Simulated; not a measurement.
# AlN: B on a Al site

Aim: put B on a Al site into a supercell of AlN, relax it, and see where its spin, its levels and any extra charge sit.

Program: an electronic-structure code. Level of theory: DFT PBE, scalar-relativistic, plane waves, PAW. These are calculated values, not measurements.

## 1. The structure to begin with

It takes space group F-43m (No. 216, cubic). The conventional cell has a = 4.368 Å, b = 4.368 Å, c = 4.368 Å, α = 90.00°, β = 90.00°, γ = 90.00°. Al (site symmetry -43m) is surrounded by 4 N at 1.89 Å. N (site symmetry -43m) has 4 Al at 1.89 Å as nearest neighbours.

Structure file:

```cif
data_structure
_symmetry_space_group_name_H-M 'P 1'
_symmetry_Int_Tables_number 1
_cell_length_a 9.2659
_cell_length_b 9.2659
_cell_length_c 9.2659
_cell_angle_alpha 60.000
_cell_angle_beta 60.000
_cell_angle_gamma 60.000
_cell_volume 562.53
loop_
_atom_site_label
_atom_site_type_symbol
_atom_site_fract_x
_atom_site_fract_y
_atom_site_fract_z
_atom_site_occupancy
Al1 Al 0.00000 0.00000 0.00000 1
Al2 Al 0.00000 0.00000 0.33333 1
Al3 Al 0.00000 0.00000 0.66667 1
Al4 Al 0.00000 0.33333 0.00000 1
Al5 Al 0.00000 0.33333 0.33333 1
Al6 Al 0.00000 0.33333 0.66667 1
Al7 Al 0.00000 0.66667 0.00000 1
Al8 Al 0.00000 0.66667 0.33333 1
Al9 Al 0.00000 0.66667 0.66667 1
Al10 Al 0.33333 0.00000 0.00000 1
Al11 Al 0.33333 0.00000 0.33333 1
Al12 Al 0.33333 0.00000 0.66667 1
Al13 Al 0.33333 0.33333 0.00000 1
Al14 Al 0.33333 0.33333 0.33333 1
Al15 Al 0.33333 0.33333 0.66667 1
Al16 Al 0.33333 0.66667 0.00000 1
Al17 Al 0.33333 0.66667 0.33333 1
Al18 Al 0.33333 0.66667 0.66667 1
Al19 Al 0.66667 0.00000 0.00000 1
Al20 Al 0.66667 0.00000 0.33333 1
Al21 Al 0.66667 0.00000 0.66667 1
Al22 Al 0.66667 0.33333 0.00000 1
Al23 Al 0.66667 0.33333 0.33333 1
Al24 Al 0.66667 0.33333 0.66667 1
Al25 Al 0.66667 0.66667 0.00000 1
Al26 Al 0.66667 0.66667 0.33333 1
Al27 Al 0.66667 0.66667 0.66667 1
N1 N 0.25000 0.25000 0.25000 1
N2 N 0.25000 0.25000 0.58333 1
N3 N 0.25000 0.25000 0.91667 1
N4 N 0.25000 0.58333 0.25000 1
N5 N 0.25000 0.58333 0.58333 1
N6 N 0.25000 0.58333 0.91667 1
N7 N 0.25000 0.91667 0.25000 1
N8 N 0.25000 0.91667 0.58333 1
N9 N 0.25000 0.91667 0.91667 1
N10 N 0.58333 0.25000 0.25000 1
N11 N 0.58333 0.25000 0.58333 1
N12 N 0.58333 0.25000 0.91667 1
N13 N 0.58333 0.58333 0.25000 1
N14 N 0.58333 0.58333 0.58333 1
N15 N 0.58333 0.58333 0.91667 1
N16 N 0.58333 0.91667 0.25000 1
N17 N 0.58333 0.91667 0.58333 1
N18 N 0.58333 0.91667 0.91667 1
N19 N 0.91667 0.25000 0.25000 1
N20 N 0.91667 0.25000 0.58333 1
N21 N 0.91667 0.25000 0.91667 1
N22 N 0.91667 0.58333 0.25000 1
N23 N 0.91667 0.58333 0.58333 1
N24 N 0.91667 0.58333 0.91667 1
N25 N 0.91667 0.91667 0.25000 1
N26 N 0.91667 0.91667 0.58333 1
N27 N 0.91667 0.91667 0.91667 1
```

The runs take a perfect supercell of 54 atoms; the defect goes to fractional position (0.000, 0.000, 0.000).

## 2. The perfect supercell

Contents of input.yaml:

```yaml
crystal:
  lattice:
    - [0.0, 6.551981, 6.551981]
    - [6.551981, 0.0, 6.551981]
    - [6.551981, 6.551981, 0.0]
  atoms:
    - { symbol: Al, position: [0.0, 0.0, 0.0] }
    - { symbol: Al, position: [0.0, 0.0, 0.333333] }
    - { symbol: Al, position: [0.0, 0.0, 0.666667] }
    - { symbol: Al, position: [0.0, 0.333333, 0.0] }
    - { symbol: Al, position: [0.0, 0.333333, 0.333333] }
    - { symbol: Al, position: [0.0, 0.333333, 0.666667] }
    - { symbol: Al, position: [0.0, 0.666667, 0.0] }
    - { symbol: Al, position: [0.0, 0.666667, 0.333333] }
    - { symbol: Al, position: [0.0, 0.666667, 0.666667] }
    - { symbol: Al, position: [0.333333, 0.0, 0.0] }
    - { symbol: Al, position: [0.333333, 0.0, 0.333333] }
    - { symbol: Al, position: [0.333333, 0.0, 0.666667] }
    - { symbol: Al, position: [0.333333, 0.333333, 0.0] }
    - { symbol: Al, position: [0.333333, 0.333333, 0.333333] }
    - { symbol: Al, position: [0.333333, 0.333333, 0.666667] }
    - { symbol: Al, position: [0.333333, 0.666667, 0.0] }
    - { symbol: Al, position: [0.333333, 0.666667, 0.333333] }
    - { symbol: Al, position: [0.333333, 0.666667, 0.666667] }
    - { symbol: Al, position: [0.666667, 0.0, 0.0] }
    - { symbol: Al, position: [0.666667, 0.0, 0.333333] }
    - { symbol: Al, position: [0.666667, 0.0, 0.666667] }
    - { symbol: Al, position: [0.666667, 0.333333, 0.0] }
    - { symbol: Al, position: [0.666667, 0.333333, 0.333333] }
    - { symbol: Al, position: [0.666667, 0.333333, 0.666667] }
    - { symbol: Al, position: [0.666667, 0.666667, 0.0] }
    - { symbol: Al, position: [0.666667, 0.666667, 0.333333] }
    - { symbol: Al, position: [0.666667, 0.666667, 0.666667] }
    - { symbol: "N", position: [0.25, 0.25, 0.25] }
    - { symbol: "N", position: [0.25, 0.25, 0.583333] }
    - { symbol: "N", position: [0.25, 0.25, 0.916667] }
    - { symbol: "N", position: [0.25, 0.583333, 0.25] }
    - { symbol: "N", position: [0.25, 0.583333, 0.583333] }
    - { symbol: "N", position: [0.25, 0.583333, 0.916667] }
    - { symbol: "N", position: [0.25, 0.916667, 0.25] }
    - { symbol: "N", position: [0.25, 0.916667, 0.583333] }
    - { symbol: "N", position: [0.25, 0.916667, 0.916667] }
    - { symbol: "N", position: [0.583333, 0.25, 0.25] }
    - { symbol: "N", position: [0.583333, 0.25, 0.583333] }
    - { symbol: "N", position: [0.583333, 0.25, 0.916667] }
    - { symbol: "N", position: [0.583333, 0.583333, 0.25] }
    - { symbol: "N", position: [0.583333, 0.583333, 0.583333] }
    - { symbol: "N", position: [0.583333, 0.583333, 0.916667] }
    - { symbol: "N", position: [0.583333, 0.916667, 0.25] }
    - { symbol: "N", position: [0.583333, 0.916667, 0.583333] }
    - { symbol: "N", position: [0.583333, 0.916667, 0.916667] }
    - { symbol: "N", position: [0.916667, 0.25, 0.25] }
    - { symbol: "N", position: [0.916667, 0.25, 0.583333] }
    - { symbol: "N", position: [0.916667, 0.25, 0.916667] }
    - { symbol: "N", position: [0.916667, 0.583333, 0.25] }
    - { symbol: "N", position: [0.916667, 0.583333, 0.583333] }
    - { symbol: "N", position: [0.916667, 0.583333, 0.916667] }
    - { symbol: "N", position: [0.916667, 0.916667, 0.25] }
    - { symbol: "N", position: [0.916667, 0.916667, 0.583333] }
    - { symbol: "N", position: [0.916667, 0.916667, 0.916667] }
basis:
  ecutwfc: 420
  fft_grid_basis: typed
kpoints:
  mp_grid: { grid: [2, 2, 2] }
hamiltonian:
  xc: pbe
  pseudopotentials: { kind: paw }
scf:
  occupations: { method: gaussian, width: 0.05 }
output:
  forces: true
  stress: false
  eigenvalues: true
  bader: false
  write_density: true
  volumetric_format: npy
```

Started as:

```sh
> dft run input.yaml --threads 4 --pin off --max-ram 10240MiB --backend cpu --events-out ev --progress --plain --runs-dir out
```

What it wrote (excerpt; [...] marks lines left out):

```text
Warning: the atoms were moved onto the symmetric positions of the space group found under crystal.symmetry.tolerance 1.0e-5 (fractional; no operation is sought that the atoms, as they stand in a round, miss by more than twice it, and no atom is moved by as much as it), and the run uses [...]
Warning: RAYON_NUM_THREADS=4 ignored (pool sized by the plan → 4); use --threads N
[...]
Pseudopotentials: kind: paw
Pseudopotential: Al, paw, valence charge 3, recommended cutoff 420 eV (normal), Al.paw
Pseudopotential: N, paw, valence charge 5, recommended cutoff 420 eV (normal), N.paw
Functional definition: PBE
[...]
Crystal: 54 atoms, lattice volume = 562.533 Å³
Basis set: ecut = 420 eV, 10969 PW (Γ), exchange–correlation on 128×128×128 points (8 copies of the dense FFT grid, shifted against one another)
[...]
k-points: 3 of 8
[...]
SCF iter   1: F=—  HF=-24953.442007 eV  |F-HF|=—  |Δ(HF+E_count)|=         —  Δρ=7.39e-4  dr2=9.72e-4  ethr=1.77e-3  ⟨swp⟩=5.0  Hψ=1990  notcnv=0  defer=85
[...]
SCF iter   6: F=-24953.444190 eV  HF=-24953.444190 eV  |F-HF|=8.92e-9  |Δ(HF+E_count)|=   5.88e-8  Δρ=2.32e-6  dr2=1.89e-8  ethr=4.63e-11  ⟨swp⟩=7.7  Hψ=1372  notcnv=0
[...]
SCF converged after 6 iterations
Free energy (F): -24953.444190 eV
[...]
E sigma→0 (E₀):  -24953.444190 eV
Fermi energy:    8.634988 eV
[...]
--- Forces (eV/Å), atoms counted from 1 ---
  atom   1  Al    -0.00000000     0.00000000    -0.00000000
  atom   2  Al    -0.00000000     0.00000000    -0.00000000
  atom   3  Al    -0.00000000     0.00000000    -0.00000000
  atom   4  Al    -0.00000000     0.00000000    -0.00000000
  atom   5  Al    -0.00000000     0.00000000    -0.00000000
  atom   6  Al    -0.00000000     0.00000000    -0.00000000
  atom   7  Al    -0.00000000     0.00000000    -0.00000000
  atom   8  Al    -0.00000000     0.00000000    -0.00000000
[...]
--- Band table (eV) ---
[...]
```

Wall time 6 s (4 threads of Arm Neoverse N1, shared host); peak memory 1.6 GiB.

## 3. Relaxing the defect cell


Contents of input.yaml:

```yaml
crystal:
  lattice:
    - [0.0, 6.551981, 6.551981]
    - [6.551981, 0.0, 6.551981]
    - [6.551981, 6.551981, 0.0]
  atoms:
    - { symbol: B, position: [0.0057792035, -0.0027718647, 0.0098960499], spin: 0.5 }
    - { symbol: Al, position: [8.42523e-05, -0.0002921539, 0.3394211748] }
    - { symbol: Al, position: [0.0025536259, 0.0004954905, 0.6633959477] }
    - { symbol: Al, position: [-0.0049790415, 0.337450568, -0.0022036321] }
    - { symbol: Al, position: [0.0, 0.333333, 0.333333] }
    - { symbol: Al, position: [0.0058284033, 0.3305156603, 0.6653855815] }
    - { symbol: Al, position: [0.0071119, 0.6608405992, 0.002821642] }
    - { symbol: Al, position: [-0.0012543475, 0.6687353113, 0.3321002851] }
    - { symbol: Al, position: [0.0, 0.666667, 0.666667] }
    - { symbol: Al, position: [0.3312350937, -0.0020445949, -0.0005578609] }
    - { symbol: Al, position: [0.333333, 0.0, 0.333333] }
    - { symbol: Al, position: [0.3331298034, -0.0004844286, 0.6669912407] }
    - { symbol: Al, position: [0.333333, 0.333333, 0.0] }
    - { symbol: Al, position: [0.333333, 0.333333, 0.333333] }
    - { symbol: Al, position: [0.333333, 0.333333, 0.666667] }
    - { symbol: Al, position: [0.3321209325, 0.6686988775, 0.0009707329] }
    - { symbol: Al, position: [0.333333, 0.666667, 0.333333] }
    - { symbol: Al, position: [0.333333, 0.666667, 0.666667] }
    - { symbol: Al, position: [0.6699112929, -0.004502358, 0.0010940081] }
    - { symbol: Al, position: [0.6727856743, -0.0053644447, 0.3354966296] }
    - { symbol: Al, position: [0.666667, 0.0, 0.666667] }
    - { symbol: Al, position: [0.6666618494, 0.3303963368, 0.0058706078] }
    - { symbol: Al, position: [0.666667, 0.333333, 0.333333] }
    - { symbol: Al, position: [0.666667, 0.333333, 0.666667] }
    - { symbol: Al, position: [0.666667, 0.666667, 0.0] }
    - { symbol: Al, position: [0.666667, 0.666667, 0.333333] }
    - { symbol: Al, position: [0.666667, 0.666667, 0.666667] }
    - { symbol: "N", position: [0.25, 0.25, 0.25] }
    - { symbol: "N", position: [0.25, 0.25, 0.583333] }
    - { symbol: "N", position: [0.25, 0.25, 0.916667] }
    - { symbol: "N", position: [0.25, 0.583333, 0.25] }
    - { symbol: "N", position: [0.25, 0.583333, 0.583333] }
    - { symbol: "N", position: [0.25, 0.583333, 0.916667] }
    - { symbol: "N", position: [0.25, 0.916667, 0.25] }
    - { symbol: "N", position: [0.25, 0.916667, 0.583333] }
    - { symbol: "N", position: [0.2493602634, 0.9188199508, 0.9178883389], spin: 0.5 }
    - { symbol: "N", position: [0.583333, 0.25, 0.25] }
    - { symbol: "N", position: [0.583333, 0.25, 0.583333] }
    - { symbol: "N", position: [0.583333, 0.25, 0.916667] }
    - { symbol: "N", position: [0.583333, 0.583333, 0.25] }
    - { symbol: "N", position: [0.583333, 0.583333, 0.583333] }
    - { symbol: "N", position: [0.583333, 0.583333, 0.916667] }
    - { symbol: "N", position: [0.583333, 0.916667, 0.25] }
    - { symbol: "N", position: [0.583333, 0.916667, 0.583333] }
    - { symbol: "N", position: [0.583333, 0.916667, 0.916667] }
    - { symbol: "N", position: [0.916667, 0.25, 0.25] }
    - { symbol: "N", position: [0.916667, 0.25, 0.583333] }
    - { symbol: "N", position: [0.9211087576, 0.250093858, 0.9089561828], spin: 0.5 }
    - { symbol: "N", position: [0.916667, 0.583333, 0.25] }
    - { symbol: "N", position: [0.916667, 0.583333, 0.583333] }
    - { symbol: "N", position: [0.916667, 0.583333, 0.916667] }
    - { symbol: "N", position: [0.9209462332, 0.9178097105, 0.2485779744], spin: 0.5 }
    - { symbol: "N", position: [0.916667, 0.916667, 0.583333] }
    - { symbol: "N", position: [0.9162386856, 0.9167499118, 0.9133636597], spin: 0.5 }
magnetization:
  spin_polarized: true
basis:
  ecutwfc: 420
  fft_grid_basis: typed
kpoints:
  mp_grid: { grid: [2, 2, 2] }
hamiltonian:
  xc: pbe
  pseudopotentials: { kind: paw }
scf:
  occupations: { method: gaussian, width: 0.05 }
output:
  forces: true
  stress: false
  eigenvalues: false
  bader: false
  write_density: false
  volumetric_format: npy
  populations: true
relax:
  adjacent_minimum: "off"
  max_steps: 25
  f_tol: 0.05
```

Started as:

```sh
> dft run input.yaml --threads 4 --pin off --max-ram 10240MiB --backend cpu --events-out ev --progress --plain --runs-dir out
```

What it wrote:

```text
settings of this run that can trade accuracy for cost: output.eigenvalues: false. Do not mix this run's numbers with those of runs without the same settings; the input reference describes each key
Warning: RAYON_NUM_THREADS=4 ignored (pool sized by the plan → 4); use --threads N
Engine: dft, aarch64-unknown-linux-gnu
[... 1 set-up line as earlier in the session ...]
Pseudopotential: B, paw, valence charge 3, recommended cutoff 420 eV (normal), B.paw
[... 3 set-up lines as earlier in the session ...]
  parameter kappa = 0.804
  parameter beta = 0.06672455060314922
  exchange = pbe_x(kappa = kappa, mu = beta*pi^2/3)
  correlation = pbe_c(beta = beta)
Crystal: 54 atoms, lattice volume = 562.533 Å³
Basis set: ecut = 420 eV, 10969 PW (Γ), exchange–correlation on 128×128×128 points (8 copies of the dense FFT grid, shifted against one another)
Bands: 164, of which v1, the nominal top of the filled ones, is band 108 counted from 1 (107 counted from 0)
Symmetry: 1 space group operations
Space group: P1 (ITA 1), of the structure as read, at distance tolerance 8.3e-5 Å
Magnetic group: BNS 1.1 (UNI 1), of the structure as read, at distance tolerance 8.3e-5 Å
k-points: 8
Non-local potential: B, projectors of the file, l = 0: 2, l = 1: 2, l = 2: 1
Non-local potential: Al, projectors of the file, l = 0: 2, l = 1: 2, l = 2: 1
Non-local potential: N, projectors of the file, l = 0: 2, l = 1: 2, l = 2: 1
PAW form: soft (Blöchl's): semilocal exchange-correlation on the pseudo side does not see the compensation charge
PAW one-centre angular grid: B, 110 points (default); XC on 64 Gauss nodes
PAW one-centre angular grid: Al, 110 points (default); XC on 64 Gauss nodes
PAW one-centre angular grid: N, 110 points (default); XC on 64 Gauss nodes
Initial density: superposition of atomic densities (chi_scale 0.1, normalization cell, long waves kept (reshape's long-wave potential 0.11 eV rms))
Starting moments: Σ|m| = 2.5 μB on 5 of 54 sites
Initial wavefunctions: pseudopotential atomic-orbital guess
Functional: x = pbe(κ = 0.804, μ = 0.2195149727645171), c = pbe(β = 0.06672455060314922)
SCF iter   1: F=—  HF=-24606.542521 eV  |F-HF|=—  |Δ(HF+E_count)|=         —  Δρ=7.23e-2 (↑6.81e-2 ↓7.23e-2)  dr2=1.35e2  dr2_m=4.97e-1  M=0.000 μB ∫|m|=0.448 μB  β_m=0.30  ethr=3.10e-3  ⟨swp⟩=5.6  Hψ=10483  notcnv=0  defer=416
preconditioner: auto → Resta (q_TF=auto, 2.326 Å⁻¹)  ε∞=3.6  [insulator: Δε(μ)=4.181 eV  Ē_g=14.376 eV  σ=0.050 eV  W_gap=1.00  n_scr=112 (ndim 8)  ℏωp=23.0 eV  f_vac=0.000  D(μ)=0.00/eV (n_scr^D=0)  ε∞_Penn≈3.6]
spin=Collinear: Resta preconditioning applied to the charge; magnetization (m = ρ↑ − ρ↓) channel mixes plain (no charge-response kernel on spin).
SCF iter   2: F=—  HF=-24575.945329 eV  |F-HF|=—  |Δ(HF+E_count)|=    3.06e1  Δρ=3.46e-2 (↑3.24e-2 ↓3.46e-2)  dr2=3.04e1  dr2_m=2.64e-1  M=0.000 μB ∫|m|=0.351 μB  β_m=0.30  ethr=3.10e-3  ⟨swp⟩=2.9  Hψ=4916  notcnv=0  defer=775
SCF iter   3: F=—  HF=-24568.352256 eV  |F-HF|=—  |Δ(HF+E_count)|=    7.59e0  Δρ=1.82e-2 (↑1.82e-2 ↓1.76e-2)  dr2=3.33e0  dr2_m=1.44e-1  M=0.000 μB ∫|m|=0.275 μB  β_m=0.30  ethr=3.10e-3  ⟨swp⟩=3.2  Hψ=4437  notcnv=0  defer=775
SCF iter   4: F=—  HF=-24567.966910 eV  |F-HF|=—  |Δ(HF+E_count)|=   3.85e-1  Δρ=4.80e-3 (↑4.45e-3 ↓4.80e-3)  dr2=8.86e-2  dr2_m=7.67e-2  M=0.000 μB ∫|m|=0.212 μB  β_m=0.30  ethr=1.54e-3  ⟨swp⟩=2.1  Hψ=3070  notcnv=0  defer=778
SCF iter   5: F=—  HF=-24568.020038 eV  |F-HF|=—  |Δ(HF+E_count)|=   5.31e-2  Δρ=3.28e-3 (↑2.97e-3 ↓3.28e-3)  dr2=1.63e-2  dr2_m=4.21e-2  M=0.000 μB ∫|m|=0.165 μB  β_m=0.30  ethr=4.10e-5  ⟨swp⟩=2.2  Hψ=3536  notcnv=0  defer=778
SCF iter   6: F=—  HF=-24568.039790 eV  |F-HF|=—  |Δ(HF+E_count)|=   1.98e-2  Δρ=2.29e-3 (↑2.29e-3 ↓2.14e-3)  dr2=3.73e-3  dr2_m=2.34e-2  M=0.000 μB ∫|m|=0.129 μB  β_m=0.30  ethr=7.57e-6  ⟨swp⟩=2.0  Hψ=3344  notcnv=0  defer=778
[... 125 lines left out ...]
    - { symbol: Al, position: [0.6670155071183695, 0.6662505781231106, 0.6666318119648447] }
    - { symbol: N, position: [0.2505409513889699, 0.249709476881396, 0.25021795829785043] }
    - { symbol: N, position: [0.2506399037568721, 0.2498638471296159, 0.5835879996020007] }
    - { symbol: N, position: [0.2506791877423144, 0.24987629953620466, 0.9165577273135628] }
    - { symbol: N, position: [0.25066970376612624, 0.5831072548399847, 0.25031035040215627] }
    - { symbol: N, position: [0.25077380883183936, 0.5829730756168519, 0.5834208187080805] }
    - { symbol: N, position: [0.2506577236009193, 0.5830870774486141, 0.9165491659043538] }
    - { symbol: N, position: [0.2506748360661403, 0.9161160131905866, 0.25030622308759787] }
    - { symbol: N, position: [0.25062459621026567, 0.9160704772393885, 0.5836048250780781] }
    - { symbol: N, position: [0.22322680710457055, 0.9255352822336317, 0.9259584338759783] }
    - { symbol: N, position: [0.5839311645106136, 0.24986530049850464, 0.2502713341639316] }
    - { symbol: N, position: [0.5837877725912178, 0.24997636481576269, 0.5834205286690748] }
    - { symbol: N, position: [0.5838894589948778, 0.24984854768552384, 0.9165392286770428] }
    - { symbol: N, position: [0.5837870825823002, 0.5829884330479804, 0.2503952084574682] }
    - { symbol: N, position: [0.5837837592502864, 0.5829503422161635, 0.5834199653661949] }
    - { symbol: N, position: [0.5833371229423416, 0.5824846100838923, 0.9173599072318289] }
    - { symbol: N, position: [0.583884095524863, 0.9160915098948423, 0.25030702248913095] }
    - { symbol: N, position: [0.5832965010857715, 0.916954405596658, 0.5829400541062066] }
    - { symbol: N, position: [0.5833156279076014, 0.9169511498817057, 0.9173784923043773] }
    - { symbol: N, position: [0.9169269030605685, 0.24985473676966463, 0.25030118994783845] }
    - { symbol: N, position: [0.9168824896532355, 0.24983036401378977, 0.5835943623046665] }
    - { symbol: N, position: [0.9262893503969051, 0.22245841521967546, 0.9259043415281327] }
    - { symbol: N, position: [0.916895396625244, 0.5830812862706327, 0.2503089304340863] }
    - { symbol: N, position: [0.917746688427833, 0.5824728865889192, 0.5829613136699793] }
    - { symbol: N, position: [0.9177353288994664, 0.5824973268391546, 0.9173557108644549] }
    - { symbol: N, position: [0.9263244127963769, 0.9255206694534944, 0.22278454740845288] }
    - { symbol: N, position: [0.9177522083584819, 0.9169421394694612, 0.5829497753282533] }
    - { symbol: N, position: [0.926230995153743, 0.9255232532452556, 0.9259775881160642] }
--- Löwdin populations: 54 sites ---
  site symbol       q [e]    m [muB]
     0      B      2.6781    -0.0000
     1     Al      1.9333    -0.0000
     2     Al      1.9332    -0.0000
     3     Al      1.9332     0.0000
     4     Al      1.9208    -0.0000
     5     Al      1.9331    -0.0000
     6     Al      1.9333    -0.0000
     7     Al      1.9333    -0.0000
     8     Al      1.9396     0.0000
     9     Al      1.9332     0.0000
    10     Al      1.9208    -0.0000
    11     Al      1.9332     0.0000
    12     Al      1.9207    -0.0000
    13     Al      1.9208     0.0000
    14     Al      1.9249     0.0000
    15     Al      1.9333     0.0000
    16     Al      1.9249     0.0000
    17     Al      1.9249    -0.0000
    18     Al      1.9331     0.0000
    19     Al      1.9333    -0.0000
    20     Al      1.9396     0.0000
    21     Al      1.9331     0.0000
    22     Al      1.9249     0.0000
    23     Al      1.9248     0.0000
    24     Al      1.9396     0.0000
    25     Al      1.9249     0.0000
    26     Al      1.9396     0.0000
    27      N      6.0160     0.0000
    28      N      6.0173     0.0000
    29      N      6.0173     0.0000
    30      N      6.0173    -0.0000
    31      N      6.0170     0.0000
    32      N      6.0173    -0.0000
    33      N      6.0172    -0.0000
    34      N      6.0173     0.0000
    35      N      5.8142     0.0000
    36      N      6.0173    -0.0000
    37      N      6.0170     0.0000
    38      N      6.0173     0.0000
    39      N      6.0169     0.0000
    40      N      6.0170     0.0000
    41      N      5.9989     0.0000
    42      N      6.0173     0.0000
    43      N      5.9989    -0.0000
    44      N      5.9989     0.0000
    45      N      6.0173    -0.0000
    46      N      6.0173     0.0000
    47      N      5.8143     0.0000
    48      N      6.0172    -0.0000
    49      N      5.9989     0.0000
    50      N      5.9989     0.0000
    51      N      5.8140     0.0000
    52      N      5.9989    -0.0000
    53      N      5.8143    -0.0000
  spilling = 0.007367 (of n_electrons = 216.000000)
settings of this run that can trade accuracy for cost: output.eigenvalues: false. Do not mix this run's numbers with those of runs without the same settings; the input reference describes each key
```

Run time: 3.1 min. Hardware: 4 threads of Arm Neoverse N1, shared host; peak memory 2.7 GiB.

| step | energy from step 1 (eV) | largest force component (eV/Å) |
| --- | --- | --- |
| 1 | 0.000 | 2.219 |
| 2 | -1.281 | 1.318 |
| 3 | -1.683 | 0.120 |
| 4 | -1.688 | 0.013 |

[end of part 1 of 3]
